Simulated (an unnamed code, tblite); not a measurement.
# CoCl2(H2O)2 (Cl2CoH4O2): which spin state is lowest

Aim: set other spin states of CoCl2(H2O)2 (Cl2CoH4O2) against its doublet, on many levels of theory.

Computed with the unnamed code, Gaussian basis. Level: as each input shows.

The runs, in order: quartet, relaxed (GFN1-xTB, GFN2-xTB, PBE0-D4/def2-TZVP, PBE-D4/def2-TZVP, r2SCAN-D4/def2-TZVP, HF/def2-TZVP, r2SCANh-D4/def2-TZVP, B97M-V/def2-TZVP, B2PLYP/def2-TZVP, revPBE-D4/def2-TZVP, PBE+10HF/def2-SVP, PBE+15HF/def2-SVP, PBE+40HF/def2-SVP, HF/6-31G, B3LYP-D4/6-31G, CCSD(T)/def2-SVP, MP2/def2-TZVP); the doublet's energies come from earlier runs.

1 further run of the same task is left out (for a known fault of the program).

## (1) The geometry

The doublet was relaxed beforehand with B3LYP-D4/def2-SVP.

9 atoms, charge 0, spin multiplicity 2.

Atoms are counted from 1 here; the program's logs count them from 0.

Bond lengths: Co1–Cl2 2.214 Å, Co1–Cl3 2.214 Å, Co1–O4 2.038 Å, Co1–O7 2.038 Å, O4–H5 0.988 Å, O4–H6 0.970 Å, O7–H8 0.988 Å, O7–H9 0.970 Å. Angles: Cl2–Co1–Cl3 106.4°, Cl2–Co1–O4 162.0°, Cl2–Co1–O7 83.7°, Cl3–Co1–O4 83.7°, Cl3–Co1–O7 162.3°, O4–Co1–O7 90.7°, Co1–O4–H5 92.8°, Co1–O4–H6 114.1°, H5–O4–H6 105.6°, Co1–O7–H8 92.8°, Co1–O7–H9 114.0°, H8–O7–H9 105.6°.

As a file:

```xyz
9
charge 0, multiplicity 2
Co    0.5544   -0.0268    0.3349
Cl    1.3506   -1.7692    1.4440
Cl    2.0363    1.5994    0.5799
O    -0.1597    1.1551   -1.1646
H     0.5745    1.8090   -1.0637
H    -0.9712    1.6365   -0.9382
O    -1.1854   -1.0885    0.3618
H    -0.7992   -1.8000    0.9286
H    -1.4002   -1.5155   -0.4827
```

Formally the metal is d7. No spin-orbit coupling is included.

## (2) Relaxing the quartet

Contents of in.yaml:

```yaml
crystal:
  periodic: [false, false, false]
  atoms:
    - {symbol: Co, position_ang: [0.554353, -0.026814, 0.334898]}
    - {symbol: Cl, position_ang: [1.350610, -1.769217, 1.444023]}
    - {symbol: Cl, position_ang: [2.036279, 1.599447, 0.579900]}
    - {symbol: O, position_ang: [-0.159665, 1.155093, -1.164613]}
    - {symbol: H, position_ang: [0.574512, 1.809024, -1.063738]}
    - {symbol: H, position_ang: [-0.971178, 1.636489, -0.938172]}
    - {symbol: O, position_ang: [-1.185432, -1.088488, 0.361803]}
    - {symbol: H, position_ang: [-0.799248, -1.800035, 0.928568]}
    - {symbol: H, position_ang: [-1.400219, -1.515498, -0.482660]}
basis:
  gaussian: {orbitals: def2-SVP}
magnetization: {spin_polarized: true, initial_magnetization: 3}
hamiltonian: {xc: {name: B3LYP}, dispersion: d4}
scf: {lower_state_search: "off"}
output: {orbitals: {seedname: orbitals}}
relax: {f_tol: 0.02, max_steps: 100}
```

Run with:

```sh
> dft run in.yaml --threads 4 --pin off --events-out ev --progress --plain --max-ram 8704MiB
```

The log of the run, cut to the lines that bear on the results:

```text
Functional definition: B3LYP
  name "B3LYP"
  cite "Stephens, Devlin, Chabalowski & Frisch, J. Phys. Chem. 98, 11623 (1994) doi:10.1021/j100096a001"
  cite "Becke, Phys. Rev. A 38, 3098 (1988) doi:10.1103/PhysRevA.38.3098"
  cite "Lee, Yang & Parr, Phys. Rev. B 37, 785 (1988) doi:10.1103/PhysRevB.37.785"
  cite "Vosko, Wilk & Nusair, Can. J. Phys. 58, 1200 (1980) doi:10.1139/p80-159"
[...]
1217 factors; integrals over basis functions are off by at most 3.3e-4 eV
[...]
mean field -66821.09624535 eV, -2455.6299940508 hartree, gradient 2.9e-6 eV, S^2 3.754732; 0 other end points of the search recorded, 0 dependent functions left out
[...]
reference -66821.09651524 eV, -2455.6300039690 hartree; 42, 39 occupied and 73, 76 virtual orbitals, 1217 factors
relax step   1: F+E_penalty+E_count = -66821.42736089 eV  Δ(F+E_penalty+E_count) = +0.000e0 eV  max|allowed force component| = 6.368e-1 eV/Å  Δτ_max = 0.0000 Å  (133 SCF iters, accepted)
[...]
relax step   5: F+E_penalty+E_count = -66821.69553060 eV  Δ(F+E_penalty+E_count) = -5.473e-2 eV  max|allowed force component| = 2.837e-1 eV/Å  Δτ_max = 0.2000 Å  (44 SCF iters, accepted)
[...]
relax step   9: F+E_penalty+E_count = -66821.78965266 eV  Δ(F+E_penalty+E_count) = -6.001e-4 eV  max|allowed force component| = 4.907e-1 eV/Å  Δτ_max = 0.1080 Å  (35 SCF iters, accepted)
[...]
relax step  17: F+E_penalty+E_count = -66821.81250914 eV  Δ(F+E_penalty+E_count) = -2.483e-4 eV  max|allowed force component| = 4.425e-2 eV/Å  Δτ_max = 0.0448 Å  (34 SCF iters, accepted)
[...]
relax step  18: F+E_penalty+E_count = -66821.81255430 eV  Δ(F+E_penalty+E_count) = -4.516e-5 eV  max|allowed force component| = 2.408e-2 eV/Å  Δτ_max = 0.0075 Å  (32 SCF iters, accepted)
[...]
relax step  19: F+E_penalty+E_count = -66821.81262690 eV  Δ(F+E_penalty+E_count) = -7.261e-5 eV  max|allowed force component| = 2.814e-3 eV/Å  Δτ_max = 0.0096 Å  (33 SCF iters, accepted)
Total energy: -66821.81289843 eV, -2455.6563305658 hartree
Atom 0 at     0.607877    -0.030532     0.363662 Å, force    -0.000272     0.000193    -0.000538 eV/Å
Atom 1 at     1.528880    -2.059995     0.244573 Å, force    -0.000324     0.000065     0.000113 eV/Å
Atom 2 at     1.085138     1.928947     1.319560 Å, force     0.000287     0.000256    -0.000145 eV/Å
Atom 3 at     0.398105     1.066721    -1.416549 Å, force     0.001234     0.002532    -0.001461 eV/Å
Atom 4 at     0.619249     1.917792    -0.979379 Å, force    -0.000096     0.000883     0.000275 eV/Å
Atom 5 at    -0.417526     1.207805    -1.917660 Å, force    -0.000061    -0.002026     0.000242 eV/Å
Atom 6 at    -1.137223    -1.029790     0.973877 Å, force    -0.001642    -0.002814     0.001407 eV/Å
Atom 7 at    -0.711933    -1.913449     0.922982 Å, force     0.000200    -0.001144     0.000171 eV/Å
Atom 8 at    -1.972555    -1.087496     0.488943 Å, force     0.000675     0.002054    -0.000064 eV/Å
Dipole moment:    -1.273771     0.063916    -0.761697 e Å
Checks for a lower state left out: stability, starts, cluster_reference, orbital_swaps, neighbouring_geometries, increment
```

Wall time 24 s (4 threads of AMD EPYC 9R45, shared host).

Along the way: (the energy doesn't fall at every step)

| step | energy from step 1 (eV) | largest force component (eV/Å) |
| --- | --- | --- |
| 1 | 0.0000 | 0.6368 |
| 2 | -0.0886 | 0.8309 |
| 3 | -0.1599 | 0.4259 |
| 4 | -0.2134 | 0.2876 |
| 5 | -0.2682 | 0.2837 |
| 6 | -0.3238 | 0.1708 |
| 7 | -0.3467 | 0.1730 |
| 8 | -0.3617 | 0.3105 |
| 9 | -0.3623 | 0.4907 |
| 10 | -0.3787 | 0.0668 |
| 11 | -0.3826 | 0.0257 |
| 12 | -0.3838 | 0.0287 |
| 13 | -0.3797 | 0.1775 |
| 14 | -0.3843 | 0.0112 |
| 15 | -0.3841 | 0.1647 |
| 16 | -0.3849 | 0.0421 |
| 17 | -0.3851 | 0.0443 |
| 18 | -0.3852 | 0.0241 |
| 19 | -0.3853 | 0.0028 |

The force was under the threshold of 0.02 eV/Å already at step 14, but the program went on to step 19.

Distances of close pairs at the start and the end, largest changes first:

| bond | before (Å) | after (Å) | change (Å) |
| --- | --- | --- | --- |
| Co1–O4 | 2.038 | 2.102 | +0.063 |
| Co1–O7 | 2.038 | 2.101 | +0.063 |
| Co1–Cl2 | 2.214 | 2.232 | +0.018 |
| Co1–Cl3 | 2.214 | 2.232 | +0.018 |
| O4–H5 | 0.988 | 0.982 | -0.006 |
| O7–H8 | 0.988 | 0.982 | -0.006 |
| O7–H9 | 0.970 | 0.968 | -0.003 |
| O4–H6 | 0.970 | 0.968 | -0.003 |

## (3) Quartet, first pass, PBE-D4/def2-SVP

start.molden holds the orbitals of an earlier run on this state, given as this run's starting guess.

Contents of in.yaml:

```yaml
crystal:
  periodic: [false, false, false]
  atoms:
    - {symbol: Co, position_ang: [0.607877, -0.030532, 0.363662]}
    - {symbol: Cl, position_ang: [1.528880, -2.059995, 0.244573]}
    - {symbol: Cl, position_ang: [1.085138, 1.928947, 1.319560]}
    - {symbol: O, position_ang: [0.398105, 1.066721, -1.416549]}
    - {symbol: H, position_ang: [0.619249, 1.917792, -0.979379]}
    - {symbol: H, position_ang: [-0.417526, 1.207805, -1.917660]}
    - {symbol: O, position_ang: [-1.137223, -1.029790, 0.973877]}
    - {symbol: H, position_ang: [-0.711933, -1.913449, 0.922982]}
    - {symbol: H, position_ang: [-1.972555, -1.087496, 0.488943]}
basis:
  gaussian: {orbitals: def2-SVP, initial_orbitals: start.molden}
magnetization: {spin_polarized: true, initial_magnetization: 3}
hamiltonian: {xc: pbe, dispersion: d4}
output: {orbitals: {seedname: orbitals}}
```

Same command.

The log of the run:

```text
Functional definition: PBE
  name "PBE"
  cite "Perdew, Burke & Ernzerhof, Phys. Rev. Lett. 77, 3865 (1996) doi:10.1103/PhysRevLett.77.3865"
  parent pbe
  parameter kappa = 0.804
  parameter beta = 0.06672455060314922
  exchange = pbe_x(kappa = kappa, mu = beta*pi^2/3)
  correlation = pbe_c(beta = beta)
1294 factors; their error is unknown
mean field evaluation 1: about -66798.0749 eV, gradient 4.1e0 eV
mean field evaluation 2: about -66798.2228 eV, gradient 4.7e-1 eV
mean field evaluation 4: about -66798.1771 eV, gradient 5.0e-2 eV
mean field evaluation 8: about -66798.1771 eV, gradient 1.3e-5 eV
mean field evaluation 16: about -66628.5944 eV, gradient 1.9e2 eV
mean field evaluation 32: about -66797.3260 eV, gradient 5.1e0 eV
mean field evaluation 64: about -66798.0435 eV, gradient 9.5e-2 eV
mean field -66798.17711348 eV, -2454.7877314896 hartree, gradient 6.0e-6 eV, S^2 3.753317; 11 other end points of the search recorded, 0 dependent functions left out
reference -66798.17717009 eV, -2454.7877335700 hartree; 42, 39 occupied and 73, 76 virtual orbitals, 1294 factors
Total energy: -66798.37267039 eV, -2454.7949180737 hartree
```

It took 4.2 s on 4 threads of AMD EPYC 9R45, shared host.

From the report: HOMO -4.66 eV, LUMO -3.75 eV (over both spins); ⟨S²⟩ 3.753 (pure: 3.75).

## (4) Quartet, GFN1-xTB

Tight binding, by tblite at 300 K electronic temperature and without a spin-polarisation term:

```python
tblite.interface.Calculator('GFN1-xTB', numbers, positions, charge=0, uhf=3).singlepoint()
```

Energy -641.0513 eV.

## (5) Quartet, GFN2-xTB

Tight binding, by tblite at 300 K electronic temperature and without a spin-polarisation term:

```python
tblite.interface.Calculator('GFN2-xTB', numbers, positions, charge=0, uhf=3).singlepoint()
```

Energy -624.1203 eV.

## (6) Quartet, PBE0-D4/def2-TZVP

in.yaml, as its differences from that of step 3:

```diff
@@ -13,5 +13,6 @@
 basis:
-  gaussian: {orbitals: def2-SVP, initial_orbitals: start.molden}
+  gaussian: {orbitals: def2-TZVP, initial_orbitals: start.molden}
 magnetization: {spin_polarized: true, initial_magnetization: 3}
-hamiltonian: {xc: pbe, dispersion: d4}
+hamiltonian: {xc: pbe0, dispersion: d4}
+scf: {omitted_lower_state_checks: [starts]}
 output: {orbitals: {seedname: orbitals}}
```

Launched as before.

The log of the run:

```text
Functional definition: PBE0
  name "PBE0"
  cite "Adamo & Barone, J. Chem. Phys. 110, 6158 (1999) doi:10.1063/1.478522"
  cite "Perdew, Burke & Ernzerhof, Phys. Rev. Lett. 77, 3865 (1996) doi:10.1103/PhysRevLett.77.3865"
  parent pbe
  parameter a = 0.25
  parameter kappa = 0.804
  parameter beta = 0.06672455060314922
  exchange = (1 - a)*pbe_x(kappa = kappa, mu = beta*pi^2/3) + a*exact_x
  correlation = pbe_c(beta = beta)
these checks for a lower state are left out or cut short: starts
1549 factors; their error is unknown
mean field evaluation 1: about -66814.9083 eV, gradient 1.4e2 eV
mean field evaluation 2: about -66819.3389 eV, gradient 6.1e0 eV
mean field evaluation 4: about -66819.6845 eV, gradient 2.5e-2 eV
mean field evaluation 8: about -66819.9028 eV, gradient 2.6e-5 eV
mean field -66819.90282634 eV, -2455.5861367110 hartree, gradient 5.7e-6 eV, S^2 3.756091; 0 other end points of the search recorded, 0 dependent functions left out
reference -66819.90285543 eV, -2455.5861377802 hartree; 42, 39 occupied and 163, 166 virtual orbitals, 1549 factors
Total energy: -66820.07191639 eV, -2455.5923506557 hartree
Checks for a lower state left out: starts
```

Wall time 6 s (4 threads of AMD EPYC 9R45, shared host); peak memory 1.4 GiB.

Report: HOMO -7.52 eV, LUMO -2.41 eV (over both spins); ⟨S²⟩ 3.756 (pure: 3.75).

## (7) Quartet, PBE-D4/def2-TZVP

in.yaml, as its differences from that of step 6:

```diff
@@ -15,3 +15,3 @@
 magnetization: {spin_polarized: true, initial_magnetization: 3}
-hamiltonian: {xc: pbe0, dispersion: d4}
+hamiltonian: {xc: pbe, dispersion: d4}
 scf: {omitted_lower_state_checks: [starts]}
```

Same command.

The log of the run:

```text
Functional definition: PBE
  name "PBE"
  cite "Perdew, Burke & Ernzerhof, Phys. Rev. Lett. 77, 3865 (1996) doi:10.1103/PhysRevLett.77.3865"
  parent pbe
  parameter kappa = 0.804
  parameter beta = 0.06672455060314922
  exchange = pbe_x(kappa = kappa, mu = beta*pi^2/3)
  correlation = pbe_c(beta = beta)
these checks for a lower state are left out or cut short: starts
1444 factors; their error is unknown
mean field evaluation 1: about -66817.2170 eV, gradient 1.1e1 eV
mean field evaluation 2: about -66817.5656 eV, gradient 9.4e-1 eV
mean field evaluation 4: about -66817.5544 eV, gradient 2.7e-1 eV
mean field evaluation 8: about -66817.5546 eV, gradient 8.9e-5 eV
mean field -66817.55460202 eV, -2455.4998410589 hartree, gradient 2.8e-6 eV, S^2 3.754787; 0 other end points of the search recorded, 0 dependent functions left out
reference -66817.55464285 eV, -2455.4998425597 hartree; 42, 39 occupied and 163, 166 virtual orbitals, 1444 factors
Total energy: -66817.75014316 eV, -2455.5070270633 hartree
Checks for a lower state left out: starts
```

It took 1.9 s on 4 threads of AMD EPYC 9R45, shared host.

From the report: HOMO -5.26 eV, LUMO -4.44 eV (over both spins); ⟨S²⟩ 3.755 (pure: 3.75).

## (8) Quartet, r2SCAN-D4/def2-TZVP

in.yaml, as its differences from that of step 7:

```diff
@@ -15,3 +15,3 @@
 magnetization: {spin_polarized: true, initial_magnetization: 3}
-hamiltonian: {xc: pbe, dispersion: d4}
+hamiltonian: {xc: r2scan, dispersion: d4}
 scf: {omitted_lower_state_checks: [starts]}
```

The command is unchanged.

The log of the run:

```text
Functional definition: r2SCAN
  name "r2SCAN"
  cite "Furness, Kaplan, Ning, Perdew & Sun, J. Phys. Chem. Lett. 11, 8208 (2020) doi:10.1021/acs.jpclett.0c02405"
  cite "Furness, Kaplan, Ning, Perdew & Sun, J. Phys. Chem. Lett. 11, 9248 (2020) doi:10.1021/acs.jpclett.0c03077"
  parent r2scan
  parameter k0 = 0.174
  parameter k1 = 0.065
  parameter a1 = 4.9479
  exchange = r2scan_x(k0 = k0, k1 = k1, a1 = a1)
  correlation = r2scan_c
these checks for a lower state are left out or cut short: starts
1444 factors; their error is unknown
mean field evaluation 1: about -66834.8274 eV, gradient 7.1e0 eV
mean field evaluation 2: about -66834.9158 eV, gradient 3.0e-1 eV
mean field evaluation 4: about -66834.8891 eV, gradient 5.9e-3 eV
mean field evaluation 8: about -66834.8891 eV, gradient 2.5e-5 eV
mean field -66834.88907419 eV, -2456.1368711616 hartree, gradient 6.7e-6 eV, S^2 3.755671; 0 other end points of the search recorded, 0 dependent functions left out
reference -66834.88908632 eV, -2456.1368716073 hartree; 42, 39 occupied and 163, 166 virtual orbitals, 1444 factors
Total energy: -66834.93933265 eV, -2456.1387181258 hartree
Checks for a lower state left out: starts
```

Wall time 6.5 s (4 threads of AMD EPYC 9R45, shared host); peak memory 0.7 GiB.

HOMO -5.82 eV, LUMO -4.01 eV (over both spins); ⟨S²⟩ 3.756 (pure: 3.75).

## (9) Quartet, HF/def2-TZVP

in.yaml, as its differences from that of step 8:

```diff
@@ -15,3 +15,3 @@
 magnetization: {spin_polarized: true, initial_magnetization: 3}
-hamiltonian: {xc: r2scan, dispersion: d4}
+hamiltonian: {xc: hf}
 scf: {omitted_lower_state_checks: [starts]}
```

Same command.

The log of the run:

```text
Functional definition: HF
  name "HF"
  cite "Fock, Z. Phys. 61, 126 (1930) doi:10.1007/BF01340294"
  parent pbe
  exchange = exact_x
  correlation = 0
these checks for a lower state are left out or cut short: starts
1829 factors; their error is unknown
mean field evaluation 1: about -66739.3580 eV, gradient 3.1e1 eV
mean field evaluation 2: about -66741.1517 eV, gradient 1.9e0 eV
mean field evaluation 4: about -66741.2102 eV, gradient 3.0e-3 eV
mean field evaluation 8: about -66742.1511 eV, gradient 1.7e-5 eV
mean field -66742.15109565 eV, -2452.7288133105 hartree, gradient 6.7e-6 eV, S^2 3.757760; 0 other end points of the search recorded, 0 dependent functions left out
reference -66742.15109565 eV, -2452.7288133105 hartree; 42, 39 occupied and 163, 166 virtual orbitals, 1829 factors
Total energy: -66742.15109565 eV, -2452.7288133105 hartree
Checks for a lower state left out: starts
```

Wall time 4.6 s (4 threads of AMD EPYC 9R45, shared host); peak memory 1.3 GiB.

HOMO -11.11 eV, LUMO 1.73 eV (over both spins); ⟨S²⟩ 3.758 (pure: 3.75).

## (10) Quartet, r2SCANh-D4/def2-TZVP

in.yaml, as its differences from that of step 9:

```diff
@@ -15,3 +15,3 @@
 magnetization: {spin_polarized: true, initial_magnetization: 3}
-hamiltonian: {xc: hf}
+hamiltonian: {xc: {name: r2SCANh}, dispersion: d4}
 scf: {omitted_lower_state_checks: [starts]}
```

The command is unchanged.

The log of the run, cut to the lines that bear on the results:

```text
Functional definition: r2SCANh
  name "r2SCANh"
  cite "Bursch, Neugebauer, Ehlert & Grimme, J. Chem. Phys. 156, 134105 (2022) doi:10.1063/5.0086040"
  cite "Furness, Kaplan, Ning, Perdew & Sun, J. Phys. Chem. Lett. 11, 8208 (2020) doi:10.1021/acs.jpclett.0c02405"
  cite "Furness, Kaplan, Ning, Perdew & Sun, J. Phys. Chem. Lett. 11, 9248 (2020) doi:10.1021/acs.jpclett.0c03077"
  parent r2scan
[...]
1466 factors; their error is unknown
[...]
mean field -66834.11897157 eV, -2456.1085704124 hartree, gradient 7.1e-6 eV, S^2 3.756110; 0 other end points of the search recorded, 0 dependent functions left out
reference -66834.11898252 eV, -2456.1085708146 hartree; 42, 39 occupied and 163, 166 virtual orbitals, 1466 factors
Total energy: -66834.17319369 eV, -2456.1105630386 hartree
Checks for a lower state left out: starts
```

Run time: 8.5 s. Hardware: 4 threads of AMD EPYC 9R45, shared host; peak memory 1.4 GiB.

From the report: HOMO -6.70 eV, LUMO -3.23 eV (over both spins); ⟨S²⟩ 3.756 (pure: 3.75).

## (11) Quartet, B97M-V/def2-TZVP

in.yaml, as its differences from that of step 10:

```diff
@@ -15,3 +15,3 @@
 magnetization: {spin_polarized: true, initial_magnetization: 3}
-hamiltonian: {xc: {name: r2SCANh}, dispersion: d4}
+hamiltonian: {xc: {name: B97M-V}}
 scf: {omitted_lower_state_checks: [starts]}
```

Same command.

The log of the run, cut to the lines that bear on the results:

```text
Functional definition: B97M-V
  name "B97M-V"
  cite "Mardirossian & Head-Gordon, J. Chem. Phys. 142, 074111 (2015) doi:10.1063/1.4907719"
  cite "Becke, J. Chem. Phys. 107, 8554 (1997) doi:10.1063/1.475007"
  cite "Vydrov & Van Voorhis, J. Chem. Phys. 133, 244103 (2010) doi:10.1063/1.3521275"
  # Of w^i u^j: cxij and so on, Table III.
[...]
  gx(w, u) = cx00 + cx01*u + cx02*u^2 + (cx10 + cx11*u)*w
  gss(w, u) = css00 + css02*u^2 + css10*w + (css32*w^3 + css42*w^4)*u^2
  gos(w, u) = cos00 + cos01*u + cos03*u^3 + cos10*w + cos32*w^3*u^2
[...]
      + integral(e_c_pw_mod_opposite_spin*gos(b97_w_opposite, b97_u_opposite)) + vv10(b, c)
[...]
1444 factors; their error is unknown
[...]
mean field -66822.96044023 eV, -2455.6985019491 hartree, gradient 8.0e-6 eV, S^2 3.755667; 0 other end points of the search recorded, 0 dependent functions left out
reference -66822.96049613 eV, -2455.6985040034 hartree; 42, 39 occupied and 163, 166 virtual orbitals, 1444 factors
Total energy: -66822.96049613 eV, -2455.6985040034 hartree
Checks for a lower state left out: starts
```

Wall time 13 s (4 threads of AMD EPYC 9R45, shared host); peak memory 0.86 GiB.

Report: HOMO -6.16 eV, LUMO -3.73 eV (over both spins); ⟨S²⟩ 3.756 (pure: 3.75).

## (12) Quartet, B2PLYP/def2-TZVP

in.yaml, as its differences from that of step 11:

```diff
@@ -15,4 +15,3 @@
 magnetization: {spin_polarized: true, initial_magnetization: 3}
-hamiltonian: {xc: {name: B97M-V}}
+hamiltonian: {xc: {name: B2PLYP}}
 scf: {omitted_lower_state_checks: [starts]}
-output: {orbitals: {seedname: orbitals}}
```

Same command.

The log of the run, cut to the lines that bear on the results:

```text
Functional definition: B2PLYP
  name "B2PLYP"
  cite "Grimme, J. Chem. Phys. 124, 034108 (2006) doi:10.1063/1.2148954"
  cite "Becke, Phys. Rev. A 38, 3098 (1988) doi:10.1103/PhysRevA.38.3098"
  cite "Lee, Yang & Parr, Phys. Rev. B 37, 785 (1988) doi:10.1103/PhysRevB.37.785"
[...]
1467 factors; integrals over basis functions are off by at most 1.3e-3 eV
[...]
mean field -66810.91441170 eV, -2455.2558185657 hartree, gradient 2.4e-6 eV, S^2 3.756934; 0 other end points of the search recorded, 0 dependent functions left out
17 core orbitals not correlated: weight in the atoms' cores, before any rotation towards them, 1.000 or more for the frozen orbitals, at most 0.000 for the correlated occupied ones
reference -66810.91458002 eV, -2455.2558247514 hartree; 25, 22 occupied and 163, 166 virtual orbitals, 1467 factors
second order -44.58239459 eV of doubles, -0.00000000 eV of singles
Total energy: -66822.95182656 eV, -2455.6981854026 hartree
Checks for a lower state left out: starts
```

Wall time 6.5 s (4 threads of AMD EPYC 9R45, shared host); peak memory 0.84 GiB.

Report: ⟨S²⟩ 3.757 (pure: 3.75).

## (13) Quartet, revPBE-D4/def2-TZVP

in.yaml, as its differences from that of step 12:

```diff
@@ -15,3 +15,4 @@
 magnetization: {spin_polarized: true, initial_magnetization: 3}
-hamiltonian: {xc: {name: B2PLYP}}
+hamiltonian: {xc: {name: revPBE}, dispersion: d4}
 scf: {omitted_lower_state_checks: [starts]}
+output: {orbitals: {seedname: orbitals}}
```

Launched as before.

The log of the run:

```text
Functional definition: revPBE
  name "revPBE"
  cite "Zhang & Yang, Phys. Rev. Lett. 80, 890 (1998) doi:10.1103/PhysRevLett.80.890"
  cite "Perdew, Burke & Ernzerhof, Phys. Rev. Lett. 77, 3865 (1996) doi:10.1103/PhysRevLett.77.3865"
  parameter kappa = 1.245
  parameter beta = 0.06672455060314922
  exchange = pbe_x(kappa = kappa, mu = beta*pi^2/3)
  correlation = pbe_c(beta = beta)
these checks for a lower state are left out or cut short: starts
1444 factors; their error is unknown
mean field evaluation 1: about -66829.6139 eV, gradient 9.9e0 eV
mean field evaluation 2: about -66829.8990 eV, gradient 8.7e-1 eV
mean field evaluation 4: about -66829.8853 eV, gradient 2.8e-1 eV
mean field evaluation 8: about -66829.8855 eV, gradient 9.0e-5 eV
mean field evaluation 16: about -66829.8855 eV, gradient 3.0e-6 eV
mean field -66829.88550911 eV, -2455.9529935365 hartree, gradient 3.0e-6 eV, S^2 3.754714; 0 other end points of the search recorded, 0 dependent functions left out
reference -66829.88556010 eV, -2455.9529954102 hartree; 42, 39 occupied and 163, 166 virtual orbitals, 1444 factors
Total energy: -66830.40080590 eV, -2455.9719303440 hartree
Checks for a lower state left out: starts
```

Wall time 2 s (4 threads of AMD EPYC 9R45, shared host).

HOMO -5.21 eV, LUMO -4.31 eV (over both spins); ⟨S²⟩ 3.755 (pure: 3.75).

(Part 1 of 2 ends here.)
